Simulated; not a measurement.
**Pt (Im-3m): check of PAW against all-electron LAPW from a Python script**

How well does PAW follow the all-electron answer for Pt (Im-3m)? The task is a check of PAW against all-electron LAPW, for Pt (Im-3m).

This is Pt in the bcc structure; at room conditions it is fcc.

Computed with the Python package of the program. The levels of theory stand in the script.

### Step 1. The structure

It takes space group Im-3m (No. 229, cubic). The conventional cell has a = 3.168 Å, b = 3.168 Å, c = 3.168 Å, α = 90.00°, β = 90.00°, γ = 90.00°. Pt (site symmetry m-3m) has 8 Pt at 2.74 Å as nearest neighbours.

The script holds or builds the structure itself.

### Step 2. Script

run_paw_lapw.py reads:

```python
# -*- coding: utf-8 -*-
"""PAW against all-electron LAPW for Pt."""

import dft as az
from ase import Atoms
import numpy as np


def count_gap(report):
    # lowest empty less highest filled band, counting bands; zero where they overlap
    return max(report.get("gap_by_band_count_ev") or 0.0, 0.0)

atoms = Atoms(
    ["Pt"],
    scaled_positions=[
        (0.0, 0.0, 0.0),
    ],
    cell=[
        (-1.58422, 1.58422, 1.58422),
        (1.58422, -1.58422, 1.58422),
        (1.58422, 1.58422, -1.58422),
    ],
    pbc=True,
)
xtal = az.Crystal.from_ase(atoms)

setup = (
    xtal.calculation()
    .occupations("Methfessel-Paxton")
    .functional(az.Functional.LDA)
    .kpoints(15, 15, 15, center="gamma")
    .stress()
    .forces()
    .band_table()
)
variants = {
    "PAW": setup.pseudopotentials("paw"),
    "LAPW": setup.pseudopotentials("all_electron", lapw=True),
}
# totals differ by the cores that each treatment holds, so compare what does not depend on them
rows = []
for label, variant in variants.items():
    data = variant.run().report
    levels = np.array(data["eigenvalues_ev"][0]) - data["fermi_energy_ev"]
    print(label, "levels at the first k-point near E_F:", np.round(levels[np.abs(levels) < 5], 3))
    rows.append((label, data["n_electrons"], np.trace(data["stress_gpa"]) / 3, count_gap(data)))
print("     treatment  electrons in bands           P GPa  gap by band count eV")
for row in rows:
    print(f"{str(row[0]):>14s}  {row[1]:18.1f}  {row[2]:14.3f}  {row[3]:20.3f}")
```

### Step 3. The calls as engine input

The engine receives this input (first run):

```yaml
crystal:
  lattice:
    - [-1.58422, 1.58422, 1.58422]
    - [1.58422, -1.58422, 1.58422]
    - [1.58422, 1.58422, -1.58422]
  atoms:
    - { symbol: Pt, position: [0.0, 0.0, 0.0] }
kpoints:
  mp_grid:
    grid: [15, 15, 15]
    shift: [0.0, 0.0, 0.0]
hamiltonian:
  xc: lda
  pseudopotentials:
    kind: paw
scf:
  occupations:
    method: methfessel_paxton
output:
  forces: true
  stress: true
  eigenvalues: true
```

### Step 4. The run

Command:

```console
$ python run_paw_lapw.py
```

Output:

```text
DeckWarning: basis.ecutwfc = 420 eV, auto-derived from the records' recommended cutoffs: set by Pt (normal level)
PAW levels at the first k-point near E_F: [-3.509 -3.509 -3.509 -0.991 -0.991]
LAPW levels at the first k-point near E_F: [-3.508 -3.508 -3.508 -0.99  -0.99 ]
     treatment  electrons in bands           P GPa  gap by band count eV
           PAW                18.0         -16.164                 0.000
          LAPW                42.0         -16.168                 0.000
```

(Warnings from the package without file and line.)

Wall time 21 s (1 thread of Arm Neoverse V1, shared host); peak memory 0.54 GiB.

### Step 5. What changed from run to run

The engine's inputs for the other runs:

Run 2, against run 1:

```diff
@@ -15 +15,2 @@
-    kind: paw
+    kind: all_electron
+    lapw: {}
```

### Step 6. Run by run

The 2 runs, in the order started:

| run | potentials | energy (eV/atom) | pressure (GPa) | SCF cycles | CPU time (s) |
| --- | --- | --- | --- | --- | --- |
| 1 | paw | -12244.8276 | -16.16 | 5 | 1.4 |
| 2 | all_electron | -500679.3213 | -16.17 | 6 | 19 |

Energies are free energies F = E - TS of the smeared occupations. Totals hang on method, basis and potentials, so only like runs compare.

### Step 7. Summary of results

```
              quantity     value
         runs compared         2
difference in pressure  0.00 GPa
```

**Reading.** PAW gives -16.164 GPa and LAPW -16.168 GPa, 0.004 GPa apart. They took 1.4 and 18.5 s of processor time. What to keep in mind:
- At these settings the cell as given stands under about -16 GPa, so it isn't at this functional's equilibrium volume.
- This isn't the structure that Pt takes at ambient conditions.
- Pressure is positive in compression; the treatments may keep other shells as core, so totals and counts of electrons can differ. Spin-orbit coupling is left out, though heavy elements are present. Whether this is the phase that is stable at ambient conditions was not tested.
